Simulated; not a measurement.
# MoS2: stress in a strained cell, part 2 of 2

MoS2 is deformed so: zz strain of -2 %. What stress and forces result, by LAPW, PAW and all-electron datasets made for the crystal?

DFT LDA; a database cell (COD). «Crystal datasets» are all-electron PAW datasets made for this crystal. The steps go on from the part before.

## Step 5: Datasets made for this crystal

File input.yaml:

```yaml
crystal:
  lattice:
    - [3.1610016016, 0.0, 0.0]
    - [-1.5805008008, 2.7375076884, 0.0]
    - [0.0, 0.0, 12.0491]
  atoms:
    - { symbol: Mo, position: [0.3333333333, 0.6666666667, 0.25] }
    - { symbol: Mo, position: [0.6666666667, 0.3333333333, 0.75] }
    - { symbol: S, position: [0.3333333333, 0.6666666667, 0.6275] }
    - { symbol: S, position: [0.6666666667, 0.3333333333, 0.1275] }
    - { symbol: S, position: [0.3333333333, 0.6666666667, 0.8725] }
    - { symbol: S, position: [0.6666666667, 0.3333333333, 0.3725] }
kpoints:
  mp_grid: { grid: [10, 10, 3] }
scf:
  occupations: { method: fermi_dirac, width: 0.03 }
hamiltonian:
  xc: lda
  pseudopotentials: { kind: all_electron, datasets: crystal }
output:
  forces: true
  stress: true
  eigenvalues: true
  efg: { contact_densities: true }
```

Command:

```bash
$ dft run input.yaml --threads 2 --pin off --max-ram 8192MiB --backend cpu --events-out ev --progress --plain --runs-dir out
```

Standard output:

```text
hamiltonian.pseudopotentials.datasets: crystal makes datasets for this crystal and solves the spheres of its atoms anew in each pass: cutoff 300.0 eV, the density's 1200.0 eV; for an error of 0.50 meV an atom under PBE, 3.0 meV for the cell; an energy difference from a run of another recipe may be off by several times the error for the cell, under r2SCAN by more, where some 0.1 meV an atom stays at smaller errors; S in spheres of 1.058 Å, 6 of its electrons in bands; Mo in spheres of 1.286 Å, 14 of its electrons in bands
band count auto-derived: 37 (N_el = 52.0; filled up to band 26; 32 by the electrons, moments and atoms)
Mo: output.efg is read without spin–orbit coupling, which moves field gradients at and beside such atoms by some per cent and up to a factor of two; PAW files take it under magnetization.noncollinear and magnetization.spin_orbit
Engine: dft
Pseudopotentials: kind: all_electron
Pseudopotential: Mo, paw, valence charge 14, recommended cutoff 300 eV (normal), Koelling and Harmon's equation, gaussian nucleus
Pseudopotential: S, paw, valence charge 6, recommended cutoff 300 eV (normal), Koelling and Harmon's equation, gaussian nucleus
Functional definition: SPW92
  exchange = slater_x
  correlation = pw_c
Crystal: 6 atoms, lattice volume = 104.264 Å³
Basis set: ecut = 300 eV, 1265 PW (Γ)
Bands: 37, of which v1, the nominal top of the filled ones, is band 26 counted from 1 (25 counted from 0)
Symmetry: 24 space group operations
Space group: P63/mmc (ITA 194), of the structure as read, at distance tolerance 4.7e-5 Å
k-points: 28 of 300
Non-local potential: Mo, projectors of the file, l = 0: 2, l = 1: 2, l = 2: 2
Non-local potential: S, projectors of the file, l = 0: 1, l = 1: 1, l = 2: 2
PAW form: soft (Blöchl's): semilocal exchange-correlation on the pseudo side does not see the compensation charge
PAW one-centre angular grid: Mo, 590 points (default); XC on its mesh's 1861 points in the sphere
PAW one-centre angular grid: S, 110 points (default); XC on its mesh's 1901 points in the sphere
Initial density: superposition of atomic densities (neutral atoms: chi_scale 0, normalization atom)
Initial wavefunctions: pseudopotential atomic-orbital guess
Functional: x = slater, c = lda
iter 1 solved again at ethr=2.52e-2 eV; its pass at ethr=1.00e-1 eV (dr2=1.31e1 eV) is discarded
SCF iter   1: F=—  HF=-263459.292876 eV  |F-HF|=—  |Δ(HF+E_count)|=         —  Δρ=9.40e-2  dr2=1.32e1  ethr=2.52e-2  ⟨swp⟩=2.1  Hψ=5428  notcnv=0
preconditioner: auto → Resta (q_TF=auto, 2.430 Å⁻¹)  ε∞=5.4  [insulator: Δε(μ)=0.771 eV  Ē_g=10.359 eV  σ=0.030 eV  W_gap=1.00  n_scr=26 (ndim 8)  ℏωp=21.8 eV  f_vac=0.003  D(μ)=0.00/eV (n_scr^D=0)  ε∞_Penn≈5.4]
iter 2 solved again at ethr=2.09e-3 eV; its pass at ethr=2.52e-2 eV (dr2=1.09e0 eV) is discarded
SCF iter   2: F=—  HF=-263456.562294 eV  |F-HF|=—  |Δ(HF+E_count)|=    2.73e0  Δρ=2.62e-2  dr2=1.10e0  ethr=2.09e-3  ⟨swp⟩=2.9  Hψ=4480  notcnv=0  defer=4
SCF iter   3: F=—  HF=-263456.315617 eV  |F-HF|=—  |Δ(HF+E_count)|=   2.47e-1  Δρ=1.37e-2  dr2=2.17e-1  ethr=2.09e-3  ⟨swp⟩=3.2  Hψ=2159  notcnv=0  defer=6
SCF iter   4: F=—  HF=-263456.273182 eV  |F-HF|=—  |Δ(HF+E_count)|=   4.24e-2  Δρ=4.18e-3  dr2=2.46e-2  ethr=4.17e-4  ⟨swp⟩=4.0  Hψ=3168  notcnv=0  defer=10
SCF iter   5: F=—  HF=-263456.272755 eV  |F-HF|=—  |Δ(HF+E_count)|=   4.27e-4  Δρ=1.52e-3  dr2=3.23e-3  ethr=4.72e-5  ⟨swp⟩=3.6  Hψ=2228  notcnv=0  defer=9
SCF iter   6: F=—  HF=-263456.272432 eV  |F-HF|=—  |Δ(HF+E_count)|=   3.24e-4  Δρ=2.43e-4  dr2=9.17e-5  ethr=6.21e-6  ⟨swp⟩=3.1  Hψ=2336  notcnv=0  defer=10
SCF iter   7: F=—  HF=-263456.272457 eV  |F-HF|=—  |Δ(HF+E_count)|=   2.55e-5  Δρ=8.78e-5  dr2=9.81e-6  ethr=1.76e-7  ⟨swp⟩=3.2  Hψ=2141  notcnv=0  defer=6
SCF iter   8: F=—  HF=-263456.272461 eV  |F-HF|=—  |Δ(HF+E_count)|=   3.53e-6  Δρ=2.69e-5  dr2=1.03e-6  ethr=1.89e-8  ⟨swp⟩=2.9  Hψ=1808  notcnv=0  defer=5
SCF iter   9: F=-263456.272462 eV  HF=-263456.272462 eV  |F-HF|=1.44e-8  |Δ(HF+E_count)|=   6.88e-7  Δρ=4.34e-6  dr2=2.32e-8  ethr=1.98e-9  ⟨swp⟩=3.2  Hψ=1947  notcnv=0  defer=3
SCF 1 converged in 9 iterations: F = -263456.272448 eV  dr2 = 2.32e-8
  Residual-converged pass: ⟨swp⟩=4.0  Hψ=2647  notcnv=0  max |occ|·‖R‖ = 6.6e-6 eV (tolerance 6.7e-6 eV)  dr2=2.47e-8  dr2_onsite=8.52e-9  max |Δocc| = 3.8e-9
SCF converged after 9 iterations
Free energy (F): -263456.272448 eV
Harris-Foulkes:  -263456.272448 eV  (|F-HF|=1.44e-8)
Internal energy: -263456.272447 eV  (E = F + TS)
E sigma→0 (E₀):  -263456.272448 eV
Entropy (-TS):   -0.000002 eV (-0.000 meV/atom)
Past the cutoff: the bands carry plane waves up to 1.75 times it, of which those up to 1.5 times it add -0.000230 eV an atom, each by itself; the spheres take 0.000146 eV an atom off the energy for waves past 1.75 times it
By the cutoff:   a pressure is off by up to 0.006 GPa (1.2 times the spheres' own share and the shells' term, over an atom's volume, and 0.004 GPa: a bound that held against runs at twice the plane waves)
Past the cutoffs: a stress includes 0.0006 GPa for waves and charges beyond them, in addition to the slope of what the spheres take
In the spheres:  the bands' charges fall short by 1.3e-7 e at most (sound up to 1e-3)
Fermi energy:    13.037108 eV
--- Per-component energies (eV) ---
  The terms above E_closure are by the made datasets' own strengths, without shells solved beside the bands.
--- Forces (eV/Å), atoms counted from 1 ---
  atom   1  Mo     0.00000000     0.00000000     0.00000000
  atom   2  Mo     0.00000000    -0.00000000     0.00000000
  atom   3  S     -0.00000000     0.00000000    -1.41214450
  atom   4  S      0.00000000    -0.00000000    -1.41214450
  atom   5  S     -0.00000000     0.00000000     1.41214450
  atom   6  S      0.00000000    -0.00000000     1.41214450
  max |Σ_I F_I| component: 2.22e-16 eV/Å
--- Stress (GPa, compression-positive) ---
        1.132091       0.000000       0.000000
        0.000000       1.132091       0.000000
        0.000000       0.000000      12.086488
  P = ⅓ Tr σ = 4.7836 GPa (47.836 kbar)
--- PAW observables at the nuclei: V_zz in 10²¹ V/m², potentials from the cell's mean, atoms counted from 1 ---
  atom   1  Mo V_zz =   -10.265501   η = 0.0000   by run symmetry: allowed
            electrostatic potential = -6348.000627 V   contact ρ = 592756.425404 e/Å³
  atom   2  Mo V_zz =   -10.265501   η = 0.0000   by run symmetry: allowed
            electrostatic potential = -6348.000627 V   contact ρ = 592756.425404 e/Å³
  atom   3  S  V_zz =    -6.728709   η = 0.0000   by run symmetry: allowed
            electrostatic potential = -1634.105124 V   contact ρ = 19624.874949 e/Å³
  atom   4  S  V_zz =    -6.728709   η = 0.0000   by run symmetry: allowed
            electrostatic potential = -1634.105124 V   contact ρ = 19624.874949 e/Å³
  atom   5  S  V_zz =    -6.728709   η = 0.0000   by run symmetry: allowed
            electrostatic potential = -1634.105124 V   contact ρ = 19624.874949 e/Å³
  atom   6  S  V_zz =    -6.728709   η = 0.0000   by run symmetry: allowed
            electrostatic potential = -1634.105124 V   contact ρ = 19624.874949 e/Å³
--- Band table (eV; the first three rows and the last of 28) ---
  k-point 0: bands = ["-48.8870", "-48.8870", "-23.1330", "-23.1329", "-22.9129", "-22.9129", "-22.9129", "-22.9129", "-2.7809", "-2.5481", "-1.2112", "-0.7748", "5.2681", "6.2885", "8.6083", "8.6083", "8.6188", "8.6188", "9.1392", "9.8727", "9.8727", "9.9145", "9.9145", "11.5249", "11.5378", "12.8002", "14.5937", "14.5937", "14.6061", "14.6061", "15.0133", "15.0133", "15.1917"]
  k-point 1: bands = ["-48.8870", "-48.8870", "-23.1330", "-23.1329", "-22.9129", "-22.9129", "-22.9129", "-22.9129", "-2.7314", "-2.6168", "-1.0944", "-0.8781", "5.4803", "5.9753", "8.6109", "8.6109", "8.6161", "8.6161", "9.6058", "9.8832", "9.8832", "9.9041", "9.9041", "10.5634", "12.2639", "12.6748", "14.5944", "14.5944", "14.6001", "14.6001", "15.0602", "15.0602", "15.1490"]
  k-point 2: bands = ["-48.8828", "-48.8828", "-23.1245", "-23.1244", "-22.9555", "-22.9555", "-22.9224", "-22.9224", "-2.6229", "-2.3918", "-1.1517", "-0.7361", "5.4326", "6.4416", "8.3081", "8.3286", "8.6622", "8.7733", "8.7905", "9.4319", "9.6353", "9.6829", "10.2447", "11.5244", "11.6502", "12.4308", "14.4233", "14.5044", "14.6988", "14.8057", "14.8600", "14.9226", "14.9298"]
  k-point 27: bands = ["-48.8385", "-48.8385", "-23.2592", "-23.2592", "-23.1575", "-23.1575", "-23.0333", "-23.0333", "-0.4802", "-0.4586", "-0.2719", "-0.2494", "5.9647", "6.0362", "6.5873", "6.6807", "7.6487", "7.7080", "7.9507", "8.0505", "8.7692", "8.9478", "9.8306", "10.0063", "11.4220", "11.4941", "13.3751", "13.3906", "14.7993", "15.1893", "15.4794", "15.4965", "16.7617"]
```

Run time: 19 s. Hardware: 2 threads of Intel Xeon Platinum 8375C at 2.90GHz (Ice Lake), shared host; peak memory 0.76 GiB.

Read from it: pressure 4.78 GPa; gap on the k mesh 0.57 eV; largest force 1.412 eV/Å; Vzz Mo1 -10.27 (η = 0.00), S3 -6.73 (η = 0.00) (10²¹ V/m²).

## Step 6: Stress and forces compared

Stress (GPa, compression positive):

```csv
method,xx,yy,zz,yz,xz,xy
LAPW,1.14,1.14,12.09,0.00,0.00,0.00
PAW,1.07,1.07,12.03,0.00,0.00,0.00
crystal datasets,1.13,1.13,12.09,0.00,0.00,0.00
```

Forces (eV/Å):

```csv
atom,LAPW x,LAPW y,LAPW z,PAW x,PAW y,PAW z,crystal datasets x,crystal datasets y,crystal datasets z
Mo1,0.000,0.000,0.000,0.000,0.000,0.000,0.000,0.000,0.000
Mo2,0.000,0.000,0.000,0.000,0.000,0.000,0.000,0.000,0.000
S3,0.000,0.000,-1.412,0.000,0.000,-1.406,0.000,0.000,-1.412
S4,0.000,0.000,-1.412,0.000,0.000,-1.406,0.000,0.000,-1.412
S5,0.000,0.000,1.412,0.000,0.000,1.406,0.000,0.000,1.412
S6,0.000,0.000,1.412,0.000,0.000,1.406,0.000,0.000,1.412
```

```
          method  pressure (GPa)  gap on the k mesh (eV)  largest force (eV/Å)  Vzz Mo1 (10²¹ V/m²)  Vzz S3 (10²¹ V/m²)  SCF cycles, all passes
            LAPW            4.79                    0.57                 1.412                    –                   –                       8
             PAW            4.72                    0.56                 1.406               -10.18               -6.72                       7
crystal datasets            4.78                    0.57                 1.412               -10.27               -6.73                       9
```

## Step 7: Results

This closing draws on all 2 parts.

| quantity | value |
| --- | --- |
| pressure | LAPW 4.79, PAW 4.72, crystal datasets 4.78 GPa |
| largest shear or deviatoric stress (LAPW) | 7.30 GPa |

**Reading.** The largest part of the stress beyond the pressure is 7.30 GPa in size, in the zz component; the atoms are carried along and not relaxed. No run of the undeformed cell stands beside it, so the pressure holds what the given cell had before the change. PAW: stress within 0.06 GPa of LAPW, forces within 6 meV/Å. Crystal datasets: stress within 0.01 GPa of LAPW, forces within 1 meV/Å.
